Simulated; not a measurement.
# Te2Mo: rattled cells

This session takes Te2Mo and sets out to compute energies and forces of randomly disturbed cells.

Computed with an electronic-structure code (DFT r2SCAN, scalar-relativistic, plane waves, PAW, unless a step's input says otherwise).

## Step 1: The system as given

The structure is hexagonal, space group P6_3/mmc (No. 194). Conventional cell: a = 3.518 Å, b = 3.518 Å, c = 13.974 Å, α = 90.00°, β = 90.00°, γ = 120.00°. Te (site symmetry 3m) has 3 Mo at 2.72 Å in its first shell of neighbours. Around Mo (site symmetry -6m2) lie 6 Te at 2.72 Å.

As a file:

```xyz
6
Lattice="3.5182 0.0000 0.0000 -1.7591 3.0469 0.0000 0.0000 0.0000 13.9736" Properties=species:S:1:pos:R:3 pbc="T T T"
Te    0.0000    2.0312    8.6776
Te    1.7591    1.0156    1.6908
Te    0.0000    2.0312   12.2828
Te    1.7591    1.0156    5.2960
Mo    0.0000    2.0312    3.4934
Mo    1.7591    1.0156   10.4802
```

The cell is taken as given, not relaxed at this level.

## Step 2: Zero of energy

The reference gives a free energy of -37916.2261 eV, pressure 2.24 GPa, largest force 0.078 eV/Å and gap on the mesh 0.87 eV. It was computed beforehand with the settings of the runs below.

## Step 3: Next: rattled cells

All atoms are moved at random with no net shift, in some cells together with a random strain.

## Step 4: Point rms move = 0.097 Å

File input.yaml:

```yaml
crystal:
  lattice:
    - [3.5181997508, 0.0, 0.0]
    - [-1.7590998754, 3.0468503597, 0.0]
    - [0.0, 0.0, 13.9736]
  atoms:
    - { symbol: Te, position: [0.3039519549, 0.6681728782, 0.6206621694] }
    - { symbol: Te, position: [0.6448832774, 0.3244639604, 0.1267416058] }
    - { symbol: Te, position: [0.3676262735, 0.6761155012, 0.8778186589] }
    - { symbol: Te, position: [0.6791758256, 0.3335684312, 0.3716749718] }
    - { symbol: Mo, position: [0.325753959, 0.6735968203, 0.2539899394] }
    - { symbol: Mo, position: [0.6786087096, 0.3240824088, 0.7491126547] }
basis:
  ecutwfc: 500
kpoints:
  mp_grid: { grid: [12, 12, 2] }
hamiltonian:
  xc: r2scan
scf:
  occupations: { method: gaussian, width: 0.05 }
output:
  forces: true
  stress: true
  eigenvalues: true
```

Started as:

```bash
$ dft run input.yaml --threads 2 --pin off --max-ram 5120MiB --backend cpu --events-out ev --progress --plain --runs-dir out
```

Standard output, cut to the lines that bear on the results:

```text
Warning: RAYON_NUM_THREADS=2 ignored (pool sized by the plan → 2); use --threads N
[...]
Pseudopotentials: kind: paw
Pseudopotential: Te, paw, valence charge 16, recommended cutoff 500 eV (meta_gga), Te.paw
Pseudopotential: Mo, paw, valence charge 14, recommended cutoff 500 eV (meta_gga), Mo.paw
Functional definition: r2SCAN
[...]
Crystal: 6 atoms, lattice volume = 149.789 Å³
Basis set: ecut = 500 eV, 3795 PW (Γ), exchange–correlation on 108×108×432 points (64 copies of the dense FFT grid, shifted against one another)
Bands: 56, of which v1, the nominal top of the filled ones, is band 46 counted from 1 (45 counted from 0)
Symmetry: 1 space group operations
Space group: P1 (ITA 1), of the structure as read, at distance tolerance 5.3e-5 Å
k-points: 148 of 288 (time reversal used)
[...]
SCF iter   1: F=—  HF=-37915.818496 eV  |F-HF|=—  |Δ(HF+E_count)|=         —  Δρ=8.22e-3  dr2=1.93e-1  dr2_τ=3.88e-2  ethr=1.77e-3  ⟨swp⟩=7.7  Hψ=33067  notcnv=0  defer=12
[...]
SCF iter   9: F=-37915.885904 eV  HF=-37915.885904 eV  |F-HF|=3.70e-9  |Δ(HF+E_count)|=   2.66e-7  Δρ=2.29e-6  dr2=1.03e-8  dr2_τ=5.19e-10  ethr=1.09e-10  ⟨swp⟩=11.7  Hψ=33389  notcnv=0
[...]
SCF converged after 9 iterations
Free energy (F): -37915.885904 eV
[...]
E sigma→0 (E₀):  -37915.885904 eV
Fermi energy:    12.839223 eV
[...]
--- Forces (eV/Å), atoms counted from 1 ---
  atom   1  Te     1.11388864    -0.11243014    -0.29768926
  atom   2  Te     0.13643084     0.37449323    -0.61279205
  atom   3  Te    -0.24282645    -0.42227073     0.06537145
  atom   4  Te    -0.81080084     0.16283864     2.49779146
  atom   5  Mo     0.68794014    -0.54084606    -1.89104976
  atom   6  Mo    -0.88462764     0.53821352     0.23838222
[...]
--- Stress (GPa, compression-positive) ---
        4.283367       0.968220      -3.961523
        0.968220       5.651621      -0.982394
       -3.961523      -0.982394       7.959502
  P = ⅓ Tr σ = 5.9648 GPa (59.648 kbar)
--- Band table (eV; the first three rows and the last of 148) ---
[...]
```

Wall time 3 min (2 threads of Intel Xeon at 2.50GHz (Skylake/Cascade Lake), shared host); peak memory 1.4 GiB.

## Step 5: At rms move = 0.352 Å

File input.yaml:

```yaml
crystal:
  lattice:
    - [3.4875105139, 0.0350745903, 0.0513571953]
    - [-1.7133797707, 2.9753007211, -0.0932864402]
    - [0.203980716, -0.3100660806, 13.1660474292]
  atoms:
    - { symbol: Te, position: [0.2926204041, 0.7349565453, 0.6351177571] }
    - { symbol: Te, position: [0.6408934519, 0.4380813309, 0.123341326] }
    - { symbol: Te, position: [0.3864647472, 0.6270738185, 0.8811754746] }
    - { symbol: Te, position: [0.6113243518, 0.2395548222, 0.3537895664] }
    - { symbol: Mo, position: [0.3950159804, 0.6458462434, 0.2422789992] }
    - { symbol: Mo, position: [0.6736810646, 0.3144872397, 0.7642968767] }
basis:
  ecutwfc: 500
kpoints:
  mp_grid: { grid: [12, 12, 2] }
hamiltonian:
  xc: r2scan
scf:
  occupations: { method: gaussian, width: 0.05 }
output:
  forces: true
  stress: true
  eigenvalues: true
```

Started as:

```bash
$ dft run input.yaml --threads 2 --pin off --max-ram 5120MiB --backend cpu --events-out ev --progress --plain --runs-dir out
```

Standard output, cut to the lines that bear on the results:

```text
Warning: RAYON_NUM_THREADS=2 ignored (pool sized by the plan → 2); use --threads N
[...]
[... 4 set-up lines as earlier in the session ...]
[...]
Crystal: 6 atoms, lattice volume = 137.302 Å³
Basis set: ecut = 500 eV, 3499 PW (Γ), exchange–correlation on 108×108×400 points (64 copies of the dense FFT grid, shifted against one another)
Bands: 56, of which v1, the nominal top of the filled ones, is band 46 counted from 1 (45 counted from 0)
[... 1 set-up line as earlier in the session ...]
Space group: P1 (ITA 1), of the structure as read, at distance tolerance 5.2e-5 Å
k-points: 148 of 288 (time reversal used)
[...]
SCF iter   1: F=—  HF=-37906.343816 eV  |F-HF|=—  |Δ(HF+E_count)|=         —  Δρ=8.94e-3  dr2=1.82e-1  dr2_τ=1.38e-1  ethr=1.77e-3  ⟨swp⟩=7.3  Hψ=32998  notcnv=0  defer=80
[...]
SCF iter  10: F=-37906.460309 eV  HF=-37906.460309 eV  |F-HF|=8.00e-10  |Δ(HF+E_count)|=   7.61e-8  Δρ=2.69e-6  dr2=1.24e-8  dr2_τ=7.52e-10  ethr=1.09e-10  ⟨swp⟩=11.5  Hψ=32137  notcnv=0
[...]
SCF converged after 10 iterations
Free energy (F): -37906.460309 eV
[...]
E sigma→0 (E₀):  -37906.459536 eV
Entropy (-TS):   -0.001547 eV (-0.258 meV/atom)
Fermi energy:    14.642857 eV
[...]
--- Forces (eV/Å), atoms counted from 1 ---
  atom   1  Te     1.30596124    -2.96201005    -4.24882337
  atom   2  Te    12.87764626    -6.09526118   -16.71026887
  atom   3  Te    -4.26343785     2.33316129     6.19775322
  atom   4  Te     1.37403123     5.53318591     8.73291481
  atom   5  Mo   -14.21664285     0.54317420     8.19262977
  atom   6  Mo     2.92243751     0.64775426    -2.16424196
[...]
--- Stress (GPa, compression-positive) ---
       33.284737     -12.776844     -30.179962
      -12.776844      33.513009      29.267095
      -30.179962      29.267094      65.694097
  P = ⅓ Tr σ = 44.1639 GPa (441.639 kbar)
--- Band table (eV; the first three rows and the last of 148) ---
[...]
```

Wall time 3.2 min (2 threads of Intel Xeon at 2.50GHz (Skylake/Cascade Lake), shared host); peak memory 1.4 GiB.

## Step 6: At rms move = 0.261 Å

File input.yaml:

```yaml
crystal:
  lattice:
    - [3.3975675858, 0.0089090279, -0.0240412393]
    - [-1.6910683484, 3.0231933746, -0.0905753148]
    - [-0.0954870915, -0.4705300164, 14.4099007445]
  atoms:
    - { symbol: Te, position: [0.3250279691, 0.6965584955, 0.6361597672] }
    - { symbol: Te, position: [0.6700721977, 0.3361879681, 0.1140454963] }
    - { symbol: Te, position: [0.3182470337, 0.6919079677, 0.8873628827] }
    - { symbol: Te, position: [0.7600311459, 0.3638812395, 0.3694841069] }
    - { symbol: Mo, position: [0.3529817155, 0.6805564844, 0.260815777] }
    - { symbol: Mo, position: [0.573639938, 0.2309078449, 0.7321319699] }
basis:
  ecutwfc: 500
kpoints:
  mp_grid: { grid: [12, 12, 2] }
hamiltonian:
  xc: r2scan
scf:
  occupations: { method: gaussian, width: 0.05 }
output:
  forces: true
  stress: true
  eigenvalues: true
```

Started as:

```bash
$ dft run input.yaml --threads 2 --pin off --max-ram 5120MiB --backend cpu --events-out ev --progress --plain --runs-dir out
```

Standard output, cut to the lines that bear on the results:

```text
[...]
SCF converged after 9 iterations
Free energy (F): -37910.132398 eV
[...]
E sigma→0 (E₀):  -37910.130655 eV
Entropy (-TS):   -0.003487 eV (-0.581 meV/atom)
Fermi energy:    13.078887 eV
[...]
--- Forces (eV/Å), atoms counted from 1 ---
  atom   1  Te    -0.04324373   -13.37912520   -13.29148645
  atom   2  Te    -0.02095077    -0.18795377     1.90851288
  atom   3  Te    -0.14670788    -0.47479632    -1.51860681
  atom   4  Te    -2.24844317     0.02424535     4.46856547
  atom   5  Mo     2.23543200     0.21205478    -6.13924488
  atom   6  Mo     0.22390063    13.80558121    14.57231739
[...]
--- Stress (GPa, compression-positive) ---
        8.836383       0.175383      -3.999217
        0.175383      28.950154      19.024507
       -3.999217      19.024507      19.852942
  P = ⅓ Tr σ = 19.2132 GPa (192.132 kbar)
--- Band table (eV; the first three rows and the last of 148) ---
[...]
```

Run time: 2.9 min. Hardware: 2 threads of Intel Xeon at 2.50GHz (Skylake/Cascade Lake), shared host; peak memory 1.4 GiB.

## Step 7: Point rms move = 0.312 Å

File input.yaml:

```yaml
crystal:
  lattice:
    - [3.480987285, -0.0272108782, 0.0291794108]
    - [-1.7640589543, 3.0715357239, -0.0205996125]
    - [0.1158949017, -0.0275629021, 13.8480234301]
  atoms:
    - { symbol: Te, position: [0.2187154096, 0.59748742, 0.6278294564] }
    - { symbol: Te, position: [0.6706804661, 0.3929892827, 0.1337218412] }
    - { symbol: Te, position: [0.3598315851, 0.7204453707, 0.8755184933] }
    - { symbol: Te, position: [0.7332235606, 0.2704680907, 0.3563764523] }
    - { symbol: Mo, position: [0.3313179522, 0.6540208726, 0.2676062725] }
    - { symbol: Mo, position: [0.6862310264, 0.3645889633, 0.7389474843] }
basis:
  ecutwfc: 500
kpoints:
  mp_grid: { grid: [12, 12, 2] }
hamiltonian:
  xc: r2scan
scf:
  occupations: { method: gaussian, width: 0.05 }
output:
  forces: true
  stress: true
  eigenvalues: true
```

Started as:

```bash
$ dft run input.yaml --threads 2 --pin off --max-ram 5120MiB --backend cpu --events-out ev --progress --plain --runs-dir out
```

Standard output, cut to the lines that bear on the results:

```text
[...]
SCF converged after 10 iterations
Free energy (F): -37909.757676 eV
[...]
E sigma→0 (E₀):  -37909.756902 eV
Entropy (-TS):   -0.001549 eV (-0.258 meV/atom)
Fermi energy:    13.378313 eV
[...]
--- Forces (eV/Å), atoms counted from 1 ---
  atom   1  Te     6.60896950     4.04185307    -8.29983099
  atom   2  Te     0.90349551    -0.98968884    -1.60725945
  atom   3  Te    -0.08816065    -0.25606614    -0.25858687
  atom   4  Te    -5.85985735     0.53080353    11.88560746
  atom   5  Mo     4.94966392     0.46091448   -10.18615216
  atom   6  Mo    -6.51410822    -3.78780043     8.46619196
[...]
--- Stress (GPa, compression-positive) ---
       25.591800      14.552723     -20.683233
       14.552723      25.537897      -4.473505
      -20.683233      -4.473505      32.256888
  P = ⅓ Tr σ = 27.7955 GPa (277.955 kbar)
--- Band table (eV; the first three rows and the last of 148) ---
[...]
```

It took 3.1 min on 2 threads of Intel Xeon at 2.50GHz (Skylake/Cascade Lake), shared host; peak memory 1.4 GiB.

## Step 8: At rms move = 0.095 Å

File input.yaml:

```yaml
crystal:
  lattice:
    - [3.5181997508, 0.0, 0.0]
    - [-1.7590998754, 3.0468503597, 0.0]
    - [0.0, 0.0, 13.9736]
  atoms:
    - { symbol: Te, position: [0.3474585977, 0.6567669592, 0.6268384133] }
    - { symbol: Te, position: [0.6608082021, 0.3293137608, 0.1190938721] }
    - { symbol: Te, position: [0.3135912578, 0.6500856732, 0.8715748468] }
    - { symbol: Te, position: [0.6981267419, 0.3461237934, 0.3781937125] }
    - { symbol: Mo, position: [0.3167896107, 0.6827470943, 0.2557754382] }
    - { symbol: Mo, position: [0.6632255898, 0.334962719, 0.7485237172] }
basis:
  ecutwfc: 500
kpoints:
  mp_grid: { grid: [12, 12, 2] }
hamiltonian:
  xc: r2scan
scf:
  occupations: { method: gaussian, width: 0.05 }
output:
  forces: true
  stress: true
  eigenvalues: true
```

Started as:

```bash
$ dft run input.yaml --threads 2 --pin off --max-ram 5120MiB --backend cpu --events-out ev --progress --plain --runs-dir out
```

Standard output, cut to the lines that bear on the results:

```text
Warning: RAYON_NUM_THREADS=2 ignored (pool sized by the plan → 2); use --threads N
[...]
[... 4 set-up lines as earlier in the session ...]
[...]
Crystal: 6 atoms, lattice volume = 149.789 Å³
Basis set: ecut = 500 eV, 3795 PW (Γ), exchange–correlation on 108×108×432 points (64 copies of the dense FFT grid, shifted against one another)
Bands: 56, of which v1, the nominal top of the filled ones, is band 46 counted from 1 (45 counted from 0)
[... 2 set-up lines as earlier in the session ...]
k-points: 148 of 288 (time reversal used)
[...]
SCF iter   1: F=—  HF=-37915.714584 eV  |F-HF|=—  |Δ(HF+E_count)|=         —  Δρ=8.32e-3  dr2=1.93e-1  dr2_τ=3.92e-2  ethr=1.77e-3  ⟨swp⟩=7.6  Hψ=33036  notcnv=0  defer=12
[...]
SCF iter   9: F=-37915.781959 eV  HF=-37915.781959 eV  |F-HF|=1.46e-11  |Δ(HF+E_count)|=   2.48e-7  Δρ=2.45e-6  dr2=1.37e-8  dr2_τ=6.98e-10  ethr=1.09e-10  ⟨swp⟩=11.6  Hψ=33526  notcnv=0
[...]
SCF converged after 9 iterations
Free energy (F): -37915.781959 eV
[...]
E sigma→0 (E₀):  -37915.781959 eV
Fermi energy:    12.857837 eV
[...]
--- Forces (eV/Å), atoms counted from 1 ---
  atom   1  Te    -0.75392685     0.38247777    -1.68781143
  atom   2  Te    -0.43680804     0.36059831     0.99075964
  atom   3  Te     0.21230033     0.47607261     1.35028979
  atom   4  Te    -1.50309995    -0.07519891     1.36289590
  atom   5  Mo     1.94406317    -0.30421092    -2.36799912
  atom   6  Mo     0.53745804    -0.83973171     0.35186362
[...]
--- Stress (GPa, compression-positive) ---
        5.244305       0.796023      -0.098571
        0.796023       4.595010      -0.677426
       -0.098571      -0.677426       7.751794
  P = ⅓ Tr σ = 5.8637 GPa (58.637 kbar)
--- Band table (eV; the first three rows and the last of 148) ---
[...]
```

Wall time 2.8 min (2 threads of Intel Xeon at 2.50GHz (Skylake/Cascade Lake), shared host); peak memory 1.4 GiB.

## Step 9: At rms move = 0.123 Å

File input.yaml:

```yaml
crystal:
  lattice:
    - [3.4108251741, -0.1429143958, 0.0265916273]
    - [-1.8291800844, 2.9005867605, 0.0581328735]
    - [0.1056167328, 0.3275894069, 14.0069232915]
  atoms:
    - { symbol: Te, position: [0.3320836214, 0.6568043266, 0.6168510622] }
    - { symbol: Te, position: [0.7090437778, 0.3699540142, 0.1154514279] }
    - { symbol: Te, position: [0.3108215099, 0.6700703464, 0.8740968153] }
    - { symbol: Te, position: [0.6503992485, 0.3355367249, 0.3777063229] }
    - { symbol: Mo, position: [0.3265863048, 0.63665894, 0.2631864205] }
    - { symbol: Mo, position: [0.6710655376, 0.3309756479, 0.7527079512] }
basis:
  ecutwfc: 500
kpoints:
  mp_grid: { grid: [12, 12, 2] }
hamiltonian:
  xc: r2scan
scf:
  occupations: { method: gaussian, width: 0.05 }
output:
  forces: true
  stress: true
  eigenvalues: true
```

Started as:

```bash
$ dft run input.yaml --threads 2 --pin off --max-ram 5120MiB --backend cpu --events-out ev --progress --plain --runs-dir out
```

Standard output, cut to the lines that bear on the results:

```text
Warning: RAYON_NUM_THREADS=2 ignored (pool sized by the plan → 2); use --threads N
[...]
[... 4 set-up lines as earlier in the session ...]
[...]
Crystal: 6 atoms, lattice volume = 134.824 Å³
Basis set: ecut = 500 eV, 3413 PW (Γ), exchange–correlation on 100×108×432 points (64 copies of the dense FFT grid, shifted against one another)
Bands: 56, of which v1, the nominal top of the filled ones, is band 46 counted from 1 (45 counted from 0)
[... 1 set-up line as earlier in the session ...]
Space group: P1 (ITA 1), of the structure as read, at distance tolerance 5.1e-5 Å
k-points: 148 of 288 (time reversal used)
[...]
SCF iter   1: F=—  HF=-37913.814074 eV  |F-HF|=—  |Δ(HF+E_count)|=         —  Δρ=8.65e-3  dr2=1.04e-1  dr2_τ=4.32e-2  ethr=1.77e-3  ⟨swp⟩=7.4  Hψ=32685  notcnv=0  defer=54
[...]
SCF iter   9: F=-37913.919338 eV  HF=-37913.919338 eV  |F-HF|=8.50e-8  |Δ(HF+E_count)|=   8.62e-7  Δρ=7.43e-6  dr2=4.63e-8  dr2_τ=2.02e-9  ethr=1.09e-10  ⟨swp⟩=9.5  Hψ=36052  notcnv=0
[...]
SCF converged after 9 iterations
Free energy (F): -37913.919338 eV
[...]
E sigma→0 (E₀):  -37913.918945 eV
Entropy (-TS):   -0.000785 eV (-0.131 meV/atom)
Fermi energy:    14.950065 eV
[...]
--- Forces (eV/Å), atoms counted from 1 ---
  atom   1  Te     0.58557284     0.50785997    -0.01856455
  atom   2  Te    -0.17862570    -0.47150488     1.32449103
  atom   3  Te     1.22445474    -1.46372276     3.14147414
  atom   4  Te     0.01106166    -1.63794167     4.42532934
  atom   5  Mo     0.10687076     2.12968258    -5.78431576
  atom   6  Mo    -1.74932977     0.93561585    -3.08834604
[...]
--- Stress (GPa, compression-positive) ---
       17.897588       7.334854       1.102741
        7.334854      21.847891      -6.575412
        1.102741      -6.575413      15.116101
  P = ⅓ Tr σ = 18.2872 GPa (182.872 kbar)
--- Band table (eV; the first three rows and the last of 148) ---
[...]
```

Run time: 2.6 min. Hardware: 2 threads of Intel Xeon at 2.50GHz (Skylake/Cascade Lake), shared host; peak memory 1.3 GiB.

## Step 10: rms move = 0.045 Å

File input.yaml:

```yaml
crystal:
  lattice:
    - [3.5497736212, -0.0190473332, -0.0558711615]
    - [-1.7913822851, 3.0592911087, 0.0181092855]
    - [-0.2219093053, -0.0450657903, 13.9404105234]
  atoms:
    - { symbol: Te, position: [0.3489396579, 0.6767115063, 0.623468842] }
    - { symbol: Te, position: [0.6765003701, 0.3402287273, 0.1193863397] }
    - { symbol: Te, position: [0.3212671418, 0.6532367417, 0.8758680869] }
    - { symbol: Te, position: [0.6551920046, 0.333391628, 0.3813092016] }
    - { symbol: Mo, position: [0.3370833412, 0.6708197711, 0.2499584108] }
    - { symbol: Mo, position: [0.6610174845, 0.3256116255, 0.750009119] }
basis:
  ecutwfc: 500
kpoints:
  mp_grid: { grid: [12, 12, 2] }
hamiltonian:
  xc: r2scan
scf:
  occupations: { method: gaussian, width: 0.05 }
output:
  forces: true
  stress: true
  eigenvalues: true
```

Started as:

```bash
$ dft run input.yaml --threads 2 --pin off --max-ram 5120MiB --backend cpu --events-out ev --progress --plain --runs-dir out
```

Standard output, cut to the lines that bear on the results:

```text
[...]
SCF converged after 9 iterations
Free energy (F): -37916.082385 eV
[...]
E sigma→0 (E₀):  -37916.082385 eV
Fermi energy:    12.724774 eV
[...]
--- Forces (eV/Å), atoms counted from 1 ---
  atom   1  Te    -0.59573041    -0.48824187    -0.51698862
  atom   2  Te    -0.47167629    -0.13361751     0.35901141
  atom   3  Te     0.54379449     0.20160963     0.60072791
  atom   4  Te     0.56151598     0.12513705    -0.46911632
  atom   5  Mo    -0.08971337    -0.00077750     0.10240429
  atom   6  Mo     0.05181049     0.29588945    -0.07603860
[...]
--- Stress (GPa, compression-positive) ---
        1.579459       0.449879       4.448994
        0.449879       2.667797       1.756446
        4.448994       1.756446       2.708845
  P = ⅓ Tr σ = 2.3187 GPa (23.187 kbar)
--- Band table (eV; the first three rows and the last of 148) ---
[...]
```

It took 2.8 min on 2 threads of Intel Xeon at 2.50GHz (Skylake/Cascade Lake), shared host; peak memory 1.5 GiB.

(Part 1 of 2 ends here.)
